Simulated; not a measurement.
# Mg2BeSeO2: what a guessed cell relaxes into, part 2 of 3

Aim: relax a trial structure of Mg2BeSeO2 and see where it ends.

DFT PBE, scalar-relativistic, plane waves, PAW. Earlier steps stand in the parts before.

### Step 4. Final relaxation

input.yaml reads:

```yaml
crystal:
  lattice:
    - [3.49557353, 0.0, 0.0]
    - [0.0, 3.87846434, 0.0]
    - [0.0, 0.0, 6.674302]
  atoms:
    - { symbol: Mg, position: [0.0, 0.0, 0.74705398] }
    - { symbol: Mg, position: [0.0, 0.0, 0.25294602] }
    - { symbol: Be, position: [0.5, 0.5, 0.0] }
    - { symbol: Se, position: [0.5, 0.5, 0.5] }
    - { symbol: O, position: [0.5, 0.0, 0.5] }
    - { symbol: O, position: [0.0, 0.5, 0.0] }
basis:
  ecutwfc: 420
kpoints:
  mp_grid: { grid: [10, 10, 6] }
hamiltonian:
  xc: pbe
scf:
  occupations: { method: gaussian, width: 0.1 }
output:
  forces: true
  stress: true
  eigenvalues: true
relax:
  adjacent_minimum: "off"
  f_tol: 0.01
  max_steps: 80
  cell: { stress_tol: 0.05 }
```

Run with:

```bash
$ dft run input.yaml --threads 1 --pin off --max-ram 2560MiB --backend cpu --events-out ev --progress --plain --runs-dir out
```

The log of the run:

```text
Warning: RAYON_NUM_THREADS=1 ignored (pool sized by the plan → 1); use --threads N
Engine: dft, x86_64-unknown-linux-gnu
Pseudopotentials: kind: paw
Pseudopotential: Mg, paw, valence charge 10, recommended cutoff 420 eV (normal), Mg.paw
Pseudopotential: Be, paw, valence charge 2, recommended cutoff 420 eV (normal), Be.paw
Pseudopotential: Se, paw, valence charge 16, recommended cutoff 420 eV (normal), Se.paw
Pseudopotential: O, paw, valence charge 6, recommended cutoff 420 eV (normal), O.paw
Functional definition: PBE
  parameter kappa = 0.804
  parameter beta = 0.06672455060314922
  exchange = pbe_x(kappa = kappa, mu = beta*pi^2/3)
  correlation = pbe_c(beta = beta)
Crystal: 6 atoms, lattice volume = 90.487 Å³
Basis set: ecut = 420 eV, 1761 PW (Γ), exchange–correlation on 48×54×90 points (8 copies of the dense FFT grid, shifted against one another)
Bands: 31, of which v1, the nominal top of the filled ones, is band 25 counted from 1 (24 counted from 0)
Symmetry: 8 space group operations
Space group: Pmmm (ITA 47), of the structure as read, at distance tolerance 4.5e-5 Å
k-points: 144 of 600
Non-local potential: Mg, projectors of the file, l = 0: 3, l = 1: 2, l = 2: 1
Non-local potential: Be, projectors of the file, l = 0: 2, l = 1: 2, l = 2: 1
Non-local potential: Se, projectors of the file, l = 0: 2, l = 1: 2, l = 2: 3, l = 3: 1
Non-local potential: O, projectors of the file, l = 0: 2, l = 1: 2, l = 2: 1
PAW form: soft (Blöchl's): semilocal exchange-correlation on the pseudo side does not see the compensation charge
PAW one-centre angular grid: Mg, 110 points (default); XC on 64 Gauss nodes
PAW one-centre angular grid: Be, 110 points (default); XC on 64 Gauss nodes
PAW one-centre angular grid: Se, 590 points (default); XC on 64 Gauss nodes
PAW one-centre angular grid: O, 110 points (default); XC on 64 Gauss nodes
Initial density: superposition of atomic densities (neutral atoms: chi_scale 0, normalization atom), corrected by the library's trained network
Initial wavefunctions: pseudopotential atomic-orbital guess
Functional: x = pbe(κ = 0.804, μ = 0.2195149727645171), c = pbe(β = 0.06672455060314922)
SCF iter   1: F=—  HF=-10543.810291 eV  |F-HF|=—  |Δ(HF+E_count)|=         —  Δρ=6.48e-3  dr2=4.53e-2  ethr=1.77e-3  ⟨swp⟩=5.8  Hψ=19037  notcnv=0
preconditioner: auto → Kerker (q_TF=auto, 2.471 Å⁻¹)  [metal: Δε(μ)=0.031 eV  Ē_g=8.643 eV  σ=0.100 eV  W_gap=0.18  n_scr=20 (ndim 8)  ℏωp=17.5 eV  f_vac=0.000  D(μ)=1.02/eV (n_scr^D=2)]
SCF iter   2: F=—  HF=-10543.804813 eV  |F-HF|=—  |Δ(HF+E_count)|=   5.48e-3  Δρ=3.45e-3  dr2=2.19e-2  ethr=9.05e-5  ⟨swp⟩=1.0  Hψ=5616  notcnv=0  defer=1
SCF iter   3: F=—  HF=-10543.800628 eV  |F-HF|=—  |Δ(HF+E_count)|=   4.19e-3  Δρ=8.90e-4  dr2=3.32e-3  ethr=4.38e-5  ⟨swp⟩=1.7  Hψ=4426  notcnv=0  defer=2
SCF iter   4: F=—  HF=-10543.799875 eV  |F-HF|=—  |Δ(HF+E_count)|=   7.52e-4  Δρ=4.00e-4  dr2=5.37e-4  ethr=6.64e-6  ⟨swp⟩=2.0  Hψ=7583  notcnv=0  defer=2
SCF iter   5: F=—  HF=-10543.799721 eV  |F-HF|=—  |Δ(HF+E_count)|=   1.54e-4  Δρ=1.85e-4  dr2=7.66e-5  ethr=1.07e-6  ⟨swp⟩=2.0  Hψ=7220  notcnv=0  defer=2
SCF iter   6: F=—  HF=-10543.799830 eV  |F-HF|=—  |Δ(HF+E_count)|=   1.09e-4  Δρ=8.65e-5  dr2=1.75e-5  ethr=1.53e-7  ⟨swp⟩=2.1  Hψ=7517  notcnv=0  defer=46
SCF iter   7: F=—  HF=-10543.799827 eV  |F-HF|=—  |Δ(HF+E_count)|=   3.06e-6  Δρ=3.29e-5  dr2=1.69e-6  ethr=3.50e-8  ⟨swp⟩=3.0  Hψ=7658  notcnv=0  defer=51
SCF iter   8: F=—  HF=-10543.799827 eV  |F-HF|=—  |Δ(HF+E_count)|=   3.86e-7  Δρ=1.04e-5  dr2=1.23e-7  ethr=3.38e-9  ⟨swp⟩=2.9  Hψ=7981  notcnv=0  defer=54
SCF iter   9: F=-10543.799827 eV  HF=-10543.799827 eV  |F-HF|=1.94e-9  |Δ(HF+E_count)|=   2.24e-8  Δρ=2.87e-6  dr2=7.39e-9  ethr=2.00e-10  ⟨swp⟩=8.3  Hψ=17602  notcnv=0
SCF 1 converged in 9 iterations: F = -10543.799827 eV  dr2 = 7.39e-9
relax step   1: F+E_penalty+E_count = -10543.79982660 eV  Δ(F+E_penalty+E_count) = +0.000e0 eV  max|allowed force component| = 3.328e-1 eV/Å  Δτ_max = 0.0000 Å  P = -3.002 GPa  Ω = 90.487 Å³  (9 SCF iters, dr2 threshold 1.00e-7 eV, accepted)
[... from here on, the SCF cycles and remarks between the steps are left out ...]
relax step   2: F+E_penalty+E_count = -10544.64112084 eV  Δ(F+E_penalty+E_count) = -8.413e-1 eV  max|allowed force component| = 2.124e-1 eV/Å  Δτ_max = 0.0949 Å  P = -1.749 GPa  Ω = 85.542 Å³  energy of the carried Pulay correction = +8.435e-3 eV  (9 SCF iters, dr2 threshold 6.00e-7 eV, accepted)
relax step   3: F+E_penalty+E_count = -10545.34020679 eV  Δ(F+E_penalty+E_count) = -6.991e-1 eV  max|allowed force component| = 1.219e-1 eV/Å  Δτ_max = 0.0278 Å  P = +1.597 GPa  Ω = 81.514 Å³  energy of the carried Pulay correction = +1.566e-2 eV  (8 SCF iters, dr2 threshold 6.00e-7 eV, accepted)
relax step   4: F+E_penalty+E_count = -10545.71597012 eV  Δ(F+E_penalty+E_count) = -3.758e-1 eV  max|allowed force component| = 8.840e-2 eV/Å  Δτ_max = 0.0188 Å  P = +1.181 GPa  Ω = 82.187 Å³  energy of the carried Pulay correction = +1.443e-2 eV  (8 SCF iters, dr2 threshold 6.00e-7 eV, accepted)
relax step   5: F+E_penalty+E_count = -10546.00954927 eV  Δ(F+E_penalty+E_count) = -2.936e-1 eV  max|allowed force component| = 3.580e-2 eV/Å  Δτ_max = 0.0180 Å  P = +2.925 GPa  Ω = 81.910 Å³  energy of the carried Pulay correction = +1.494e-2 eV  (9 SCF iters, dr2 threshold 6.00e-7 eV, accepted)
relax step   6: F+E_penalty+E_count = -10546.16763954 eV  Δ(F+E_penalty+E_count) = -1.581e-1 eV  max|allowed force component| = 2.344e-1 eV/Å  Δτ_max = 0.0003 Å  P = +0.092 GPa  Ω = 84.565 Å³  energy of the carried Pulay correction = +1.016e-2 eV  (8 SCF iters, dr2 threshold 6.00e-7 eV, accepted)
relax step   7: F+E_penalty+E_count = -10546.20827238 eV  Δ(F+E_penalty+E_count) = -4.063e-2 eV  max|allowed force component| = 5.818e-3 eV/Å  Δτ_max = 0.0490 Å  P = +2.327 GPa  Ω = 84.444 Å³  energy of the carried Pulay correction = +1.037e-2 eV  (10 SCF iters, dr2 threshold 6.00e-7 eV, accepted)
relax step   8: F+E_penalty+E_count = -10546.22863565 eV  Δ(F+E_penalty+E_count) = -2.036e-2 eV  max|allowed force component| = 2.298e-1 eV/Å  Δτ_max = 0.0268 Å  P = +0.386 GPa  Ω = 85.794 Å³  energy of the carried Pulay correction = +7.993e-3 eV  (8 SCF iters, dr2 threshold 6.00e-7 eV, accepted)
relax step   9: F+E_penalty+E_count = -10546.23299590 eV  Δ(F+E_penalty+E_count) = -4.360e-3 eV  max|allowed force component| = 7.391e-2 eV/Å  Δτ_max = 0.0328 Å  P = -0.048 GPa  Ω = 85.540 Å³  energy of the carried Pulay correction = +8.439e-3 eV  (8 SCF iters, dr2 threshold 6.00e-7 eV, accepted)
relax step  10: F+E_penalty+E_count = -10546.23333822 eV  Δ(F+E_penalty+E_count) = -3.423e-4 eV  max|allowed force component| = 2.012e-3 eV/Å  Δτ_max = 0.0118 Å  P = -0.051 GPa  Ω = 85.866 Å³  energy of the carried Pulay correction = +7.867e-3 eV  (7 SCF iters, dr2 threshold 3.41e-7 eV, accepted)
relax step  11: F+E_penalty+E_count = -10546.23352273 eV  Δ(F+E_penalty+E_count) = -1.845e-4 eV  max|allowed force component| = 8.902e-4 eV/Å  Δτ_max = 0.0011 Å  P = +0.008 GPa  Ω = 85.777 Å³  energy of the carried Pulay correction = +8.022e-3 eV  (6 SCF iters, dr2 threshold 2.13e-8 eV, accepted)
relax step  12: F+E_penalty+E_count = -10546.54362451 eV  Δ(F+E_penalty+E_count) = -3.101e-1 eV  max|allowed force component| = 1.623e-2 eV/Å  Δτ_max = 0.0000 Å  P = +3.082 GPa  Ω = 85.777 Å³  stress off target by 8.57e0 GPa  SCF on the basis re-selected at this cell (its energy is not comparable with the rows above)  (11 SCF iters)
relax step  13: F+E_penalty+E_count = -10546.67489140 eV  Δ(F+E_penalty+E_count) = -1.313e-1 eV  max|allowed force component| = 1.071e-2 eV/Å  Δτ_max = 0.0260 Å  P = +1.634 GPa  Ω = 88.863 Å³  energy of the carried Pulay correction = -5.117e-3 eV  (8 SCF iters, dr2 threshold 6.00e-7 eV, accepted)
relax step  14: F+E_penalty+E_count = -10546.72508935 eV  Δ(F+E_penalty+E_count) = -5.020e-2 eV  max|allowed force component| = 1.537e-2 eV/Å  Δτ_max = 0.0200 Å  P = +0.470 GPa  Ω = 91.845 Å³  energy of the carried Pulay correction = -9.891e-3 eV  (7 SCF iters, dr2 threshold 6.00e-7 eV, accepted)
relax step  15: F+E_penalty+E_count = -10546.72750642 eV  Δ(F+E_penalty+E_count) = -2.417e-3 eV  max|allowed force component| = 1.330e-3 eV/Å  Δτ_max = 0.0056 Å  P = +0.036 GPa  Ω = 92.920 Å³  energy of the carried Pulay correction = -1.158e-2 eV  (6 SCF iters, dr2 threshold 6.00e-7 eV, accepted)
relax step  16: F+E_penalty+E_count = -10546.72737269 eV  Δ(F+E_penalty+E_count) = +1.337e-4 eV  max|allowed force component| = 8.190e-3 eV/Å  Δτ_max = 0.0021 Å  P = +0.020 GPa  Ω = 93.118 Å³  energy of the carried Pulay correction = -1.189e-2 eV  (6 SCF iters, dr2 threshold 9.21e-8 eV, accepted)
relax step  17: F+E_penalty+E_count = -10546.75967761 eV  Δ(F+E_penalty+E_count) = -3.230e-2 eV  max|allowed force component| = 7.044e-3 eV/Å  Δτ_max = 0.0000 Å  P = +0.516 GPa  Ω = 93.118 Å³  stress off target by 1.10e0 GPa  SCF on the basis re-selected at this cell (its energy is not comparable with the rows above)  (9 SCF iters)
relax step  18: F+E_penalty+E_count = -10546.76501417 eV  Δ(F+E_penalty+E_count) = -5.337e-3 eV  max|allowed force component| = 3.287e-2 eV/Å  Δτ_max = 0.0103 Å  P = +0.284 GPa  Ω = 94.550 Å³  energy of the carried Pulay correction = -2.403e-3 eV  (8 SCF iters, dr2 threshold 6.00e-7 eV, accepted)
relax step  19: F+E_penalty+E_count = -10546.77083414 eV  Δ(F+E_penalty+E_count) = -5.820e-3 eV  max|allowed force component| = 3.628e-2 eV/Å  Δτ_max = 0.0032 Å  P = +0.047 GPa  Ω = 96.661 Å³  energy of the carried Pulay correction = -6.546e-3 eV  (9 SCF iters, dr2 threshold 6.00e-7 eV, accepted)
relax step  20: F+E_penalty+E_count = -10546.77452236 eV  Δ(F+E_penalty+E_count) = -3.688e-3 eV  max|allowed force component| = 1.512e-1 eV/Å  Δτ_max = 0.0243 Å  P = +0.675 GPa  Ω = 99.133 Å³  energy of the carried Pulay correction = -1.246e-2 eV  (9 SCF iters, dr2 threshold 6.00e-7 eV, accepted)
relax step  21: F+E_penalty+E_count = -10546.76753395 eV  Δ(F+E_penalty+E_count) = +6.988e-3 eV  max|allowed force component| = 9.566e-3 eV/Å  Δτ_max = 0.0159 Å  P = -0.128 GPa  Ω = 101.450 Å³  energy of the carried Pulay correction = -1.896e-2 eV  (8 SCF iters, dr2 threshold 6.00e-7 eV, rejected (line search))
relax step  22: F+E_penalty+E_count = -10546.77626200 eV  Δ(F+E_penalty+E_count) = -1.740e-3 eV  max|allowed force component| = 6.500e-3 eV/Å  Δτ_max = 0.0132 Å  P = -0.005 GPa  Ω = 100.054 Å³  energy of the carried Pulay correction = -1.488e-2 eV  (11 SCF iters, accepted)
relax step  23: F+E_penalty+E_count = -10546.77577663 eV  Δ(F+E_penalty+E_count) = +4.854e-4 eV  max|allowed force component| = 1.048e-2 eV/Å  Δτ_max = 0.0012 Å  P = +0.016 GPa  Ω = 100.247 Å³  energy of the carried Pulay correction = -1.542e-2 eV  (7 SCF iters, dr2 threshold 1.27e-8 eV, accepted)
relax step  24: F+E_penalty+E_count = -10546.77585759 eV  Δ(F+E_penalty+E_count) = -8.096e-5 eV  max|allowed force component| = 9.624e-4 eV/Å  Δτ_max = 0.0009 Å  P = +0.001 GPa  Ω = 100.221 Å³  energy of the carried Pulay correction = -1.535e-2 eV  (6 SCF iters, dr2 threshold 6.87e-9 eV, accepted)
relax step  25: F+E_penalty+E_count = -10546.80744623 eV  Δ(F+E_penalty+E_count) = -3.159e-2 eV  max|allowed force component| = 2.244e-3 eV/Å  Δτ_max = 0.0000 Å  P = +0.230 GPa  Ω = 100.221 Å³  stress off target by 7.67e-1 GPa  SCF on the basis re-selected at this cell (its energy is not comparable with the rows above)  (10 SCF iters)
relax step  26: F+E_penalty+E_count = -10546.81139000 eV  Δ(F+E_penalty+E_count) = -3.944e-3 eV  max|allowed force component| = 3.367e-4 eV/Å  Δτ_max = 0.0007 Å  P = +0.119 GPa  Ω = 101.676 Å³  energy of the carried Pulay correction = -2.383e-3 eV  (7 SCF iters, dr2 threshold 6.00e-7 eV, accepted)
relax step  27: F+E_penalty+E_count = -10546.81079013 eV  Δ(F+E_penalty+E_count) = +5.999e-4 eV  max|allowed force component| = 4.125e-3 eV/Å  Δτ_max = 0.0011 Å  P = +0.017 GPa  Ω = 103.087 Å³  energy of the carried Pulay correction = -4.953e-3 eV  (7 SCF iters, dr2 threshold 3.45e-7 eV, accepted)
relax step  28: F+E_penalty+E_count = -10546.81075079 eV  Δ(F+E_penalty+E_count) = +3.935e-5 eV  max|allowed force component| = 3.169e-4 eV/Å  Δτ_max = 0.0003 Å  P = +0.001 GPa  Ω = 103.114 Å³  energy of the carried Pulay correction = -5.001e-3 eV  (6 SCF iters, dr2 threshold 1.10e-8 eV, accepted)
relax step  29: F+E_penalty+E_count = -10546.81717704 eV  Δ(F+E_penalty+E_count) = -6.426e-3 eV  max|allowed force component| = 2.570e-5 eV/Å  Δτ_max = 0.0000 Å  P = +0.036 GPa  Ω = 103.114 Å³  stress off target by 1.47e-1 GPa  SCF on the basis re-selected at this cell (its energy is not comparable with the rows above)  (8 SCF iters)
relax step  30: F+E_penalty+E_count = -10546.81664361 eV  Δ(F+E_penalty+E_count) = +5.334e-4 eV  max|allowed force component| = 2.179e-3 eV/Å  Δτ_max = 0.0003 Å  P = +0.020 GPa  Ω = 103.670 Å³  energy of the carried Pulay correction = -8.468e-4 eV  (7 SCF iters, dr2 threshold 5.39e-8 eV, accepted)
relax step  31: F+E_penalty+E_count = -10546.81756753 eV  Δ(F+E_penalty+E_count) = -9.239e-4 eV  max|allowed force component| = 2.113e-3 eV/Å  Δτ_max = 0.0000 Å  P = +0.024 GPa  Ω = 103.670 Å³  stress off target by 2.86e-2 GPa  SCF on the basis re-selected at this cell (its energy is not comparable with the rows above)  (8 SCF iters)
basis re-selected at this cell: Δ(F+E_penalty+E_count) = -9.239e-4 eV, ΔP = +0.004 GPa vs the last step (what re-selecting the basis moved, of the pressure what is left beyond the Pulay correction that the steps carried, after the strain that the cell walked since its last selection, with what the two solves' SCF thresholds leave and, on support functions, any second-order correction that the steps lacked; it is no measure of the basis error at this ecutwfc). This SCF's stress stands 2.86e-2 GPa from its target on what of the cell is left free (relax.cell.stress_tol is 5.00e-2 GPa) and its largest allowed force component is 2.11e-3 eV/Å (relax.f_tol is 1.00e-2 eV/Å): within both
SCF converged after 8 iterations
Free energy (F): -10546.817568 eV
Harris-Foulkes:  -10546.817568 eV  (|F-HF|=2.91e-11)
Internal energy: -10546.805654 eV  (E = F + TS)
E sigma→0 (E₀):  -10546.811611 eV
Entropy (-TS):   -0.011914 eV (-1.986 meV/atom)
Fermi energy:    5.096815 eV
--- Per-component energies (eV) ---
  E_band       = -1185.670515
  E_kinetic    = 640.528268
  E_local      = -7105.859754  (includes V_loc(G=0)·N_el)
  E_nonlocal   = -302.407772
  E_hartree    = 2936.927386
  E_xc         = -327.725459
  E_vxc        = -379.533076  (∫ρ·V_xc dr)
  E_paw        = -2873.368646  (= ΣΔE_a)
  E_vpaw       = 87.742509  (= ΣTr[D̂ρ^β])
  E_aug_tail   = 0.004332  (compensation charges beyond the density's cutoff)
  E_ewald      = -3514.904008
  E_smearing   = -0.011914  (= −TS)
  E_closure    = -0.000000  (closes the sum)
  Σ components = -10546.817568   (vs F -10546.817568, Δ=0.00e0)
--- Forces (eV/Å), atoms counted from 1 ---
  atom   1  Mg     0.00000000     0.00000000     0.00211296
  atom   2  Mg    -0.00000000    -0.00000000    -0.00211296
  atom   3  Be    -0.00000000    -0.00000000     0.00000000
  atom   4  Se    -0.00000000     0.00000000     0.00000000
  atom   5  O     -0.00000000    -0.00000000     0.00000000
  atom   6  O      0.00000000     0.00000000     0.00000000
  max |Σ_I F_I| component: 6.51e-30 eV/Å
--- Stress (GPa, compression-positive) ---
        0.028644       0.000000       0.000000
        0.000000       0.019910      -0.000000
        0.000000      -0.000000       0.024174
  P = ⅓ Tr σ = 0.0242 GPa (0.242 kbar)
--- Band table (eV; the first three rows and the last of 144) ---
  k-point 0: bands = ["-70.6648", "-70.6598", "-42.2403", "-42.1909", "-42.1059", "-41.9387", "-41.9312", "-37.4810", "-37.4755", "-37.4113", "-37.3751", "-37.3674", "-37.3492", "-13.3521", "-12.9765", "-7.6047", "-0.7487", "-0.2853", "0.1728", "0.6806", "1.3182", "2.1408", "2.3492", "4.5194", "4.7207", "8.5815", "8.6087", "8.8176", "8.9408", "9.6141", "10.4275"]
[... 3 lines left out ...]
--- Relaxed structure (26 steps of the walk, 25 accepted, 5 SCFs on fresh bases) ---
  F+E_penalty+E_count = -10546.81756753 eV   max|allowed force component| = 2.113e-3 eV/Å   (the final SCF, on the basis selected at the relaxed cell)
  cell:  # Å, volume = 103.6705 Å³
    - [2.868937645686919, -3.299034892801085e-33, -1.7629580262807295e-32]
    - [-3.660397665313804e-33, 6.1419811182819934, 7.903131322836622e-33]
    - [-3.2514667849050743e-32, 1.3600198576086717e-32, 5.883360892740987]
  atoms:
    - { symbol: Mg, position: [-3.111658863427072e-33, 1.0856008107748438e-34, 0.7314417257248105] }
    - { symbol: Mg, position: [-3.332223201430193e-33, 5.773922120440357e-35, 0.2685582742751895] }
    - { symbol: Be, position: [0.5, 0.5, 4.426606587509823e-19] }
    - { symbol: Se, position: [0.5, 0.5, 0.5] }
    - { symbol: O, position: [0.5, -4.157482557047199e-35, 0.5] }
    - { symbol: O, position: [1.0398193930568959e-33, 0.5, 4.426606587509824e-19] }
```

It took 15 min on 1 thread of AMD EPYC 7R43 (Zen 3), shared host; peak memory 0.66 GiB.

Relaxation path:

| step | E - E(step 1) (eV/cell) | largest force component (eV/Å) | pressure (GPa) | volume (Å³) |
| --- | --- | --- | --- | --- |
| 1 | 0.0000 | 0.3328 | -3.00 | 90.49 |
| 2 | -0.8413 | 0.2124 | -1.75 | 85.54 |
| 3 | -1.5404 | 0.1219 | 1.60 | 81.51 |
| 4 | -1.9161 | 0.0884 | 1.18 | 82.19 |
| 5 | -2.2097 | 0.0358 | 2.93 | 81.91 |
| 6 | -2.3678 | 0.2344 | 0.09 | 84.56 |
| 7 | -2.4084 | 0.0058 | 2.33 | 84.44 |
| 8 | -2.4288 | 0.2298 | 0.39 | 85.79 |
| 9 | -2.4332 | 0.0739 | -0.05 | 85.54 |
| 10 | -2.4335 | 0.0020 | -0.05 | 85.87 |
| 11 | -2.4337 | 0.0009 | 0.01 | 85.78 |
| 12 | -2.7438 | 0.0162 | 3.08 | 85.78 |
| 13 | -2.8751 | 0.0107 | 1.63 | 88.86 |
| 14 | -2.9253 | 0.0154 | 0.47 | 91.84 |
| 15 | -2.9277 | 0.0013 | 0.04 | 92.92 |
| 16 | -2.9275 | 0.0082 | 0.02 | 93.12 |
| 17 | -2.9599 | 0.0070 | 0.52 | 93.12 |
| 18 | -2.9652 | 0.0329 | 0.28 | 94.55 |
| 19 | -2.9710 | 0.0363 | 0.05 | 96.66 |
| 20 | -2.9747 | 0.1512 | 0.68 | 99.13 |
| 21 | -2.9677 | 0.0096 | -0.13 | 101.45 |
| 22 | -2.9764 | 0.0065 | 0.00 | 100.05 |
| 23 | -2.9760 | 0.0105 | 0.02 | 100.25 |
| 24 | -2.9760 | 0.0010 | 0.00 | 100.22 |
| 25 | -3.0076 | 0.0022 | 0.23 | 100.22 |
| 26 | -3.0116 | 0.0003 | 0.12 | 101.68 |
| 27 | -3.0110 | 0.0041 | 0.02 | 103.09 |
| 28 | -3.0109 | 0.0003 | 0.00 | 103.11 |
| 29 | -3.0174 | 0.0000 | 0.04 | 103.11 |
| 30 | -3.0168 | 0.0022 | 0.02 | 103.67 |
| 31 | -3.0177 | 0.0021 | 0.02 | 103.67 |

Step 1 is the start. Steps 12, 17, 25, 29, 31 each repeat the geometry before them on a plane-wave basis chosen anew, so the energy can jump there without any move. Step 21 was tried and not accepted.

|  | before | after | change |
| --- | --- | --- | --- |
| a (Å) | 3.496 | 2.869 | -17.9 % |
| b (Å) | 3.878 | 6.142 | +58.4 % |
| c (Å) | 6.674 | 5.883 | -11.9 % |
| volume (Å³/atom) | 15.08 | 17.28 | +14.6 % |
| shortest distance (Å) | 1.748 | 1.434 | -17.9 % |
| space group (0.01 Å) | Pmmm | Pmmm | same |

The run keeps the 8 symmetry operations of the start, so it could not have lowered the symmetry.

### Step 5. Variant: dr2_threshold 1.0e-06

input.yaml reads:

```yaml
crystal:
  lattice:
    - [2.8689376457, 0.0, 0.0]
    - [0.0, 6.1419811183, 0.0]
    - [0.0, 0.0, 5.8833608927]
  atoms:
    - { symbol: Mg, position: [0.0, 0.0, 0.7314417257] }
    - { symbol: Mg, position: [0.0, 0.0, 0.2685582743] }
    - { symbol: Be, position: [0.5, 0.5, 0.0] }
    - { symbol: Se, position: [0.5, 0.5, 0.5] }
    - { symbol: O, position: [0.5, 0.0, 0.5] }
    - { symbol: O, position: [0.0, 0.5, 0.0] }
basis:
  ecutwfc: 420
kpoints:
  mp_grid: { grid: [10, 10, 6] }
hamiltonian:
  xc: pbe
scf:
  occupations: { method: gaussian, width: 0.1 }
  convergence: { dr2_threshold: 1.0e-06 }
output:
  forces: true
  eigenvalues: true
  stress: true
```

Run with:

```bash
$ dft run input.yaml --threads 1 --pin off --max-ram 2560MiB --backend cpu --events-out ev --progress --plain --runs-dir out
```

The log of the run, shortened:

```text
Warning: scf.convergence.dr2_threshold = 1e-6 eV is looser than this run's default, which is 1e-7 eV or tighter. The error in the forces grows as the threshold's square root, so leave the key out unless less accurate forces are enough
Warning: output.stress: scf.convergence.dr2_threshold = 1e-6 eV is looser than the 6e-10 eV advised for a printed stress (1e-10 eV for each atom of the cell: 6). What an SCF threshold leaves in a stress goes as its square root, and in the free energy as the threshold itself, and one [...]
Warning: RAYON_NUM_THREADS=1 ignored (pool sized by the plan → 1); use --threads N
[...]
Pseudopotentials: kind: paw
[...]
Free energy (F): -10546.817567 eV
[...]
E sigma→0 (E₀):  -10546.811611 eV
Entropy (-TS):   -0.011913 eV (-1.985 meV/atom)
Fermi energy:    5.096724 eV
[...]
--- Forces (eV/Å), atoms counted from 1 ---
  atom   1  Mg     0.00000000     0.00000000     0.00220462
  atom   2  Mg     0.00000000     0.00000000    -0.00220462
  atom   3  Be     0.00000000     0.00000000     0.00000000
  atom   4  Se     0.00000000     0.00000000     0.00000000
  atom   5  O     -0.00000000     0.00000000     0.00000000
  atom   6  O      0.00000000     0.00000000     0.00000000
[...]
--- Stress (GPa, compression-positive) ---
        0.028072       0.000000       0.000000
        0.000000       0.019813       0.000000
        0.000000       0.000000       0.023967
  P = ⅓ Tr σ = 0.0240 GPa (0.240 kbar)
--- Band table (eV; the first three rows and the last of 144) ---
[...]
```

Wall time 30 s (1 thread of AMD EPYC 7R43 (Zen 3), shared host); peak memory 0.63 GiB.

```tsv
run	ending	energy change	pressure (GPa)	gap (eV)	force (eV/Å)	cycles	time
step 4	converged	0	0.0	0.00	0.00	-	15 min
variant	converged	0.0 meV/atom	0.0	0.00	0.00	10	30 s
```

With the changed convergence setting the energy agrees within 0.5 meV/atom.

(Part 2 of 3 ends here.)
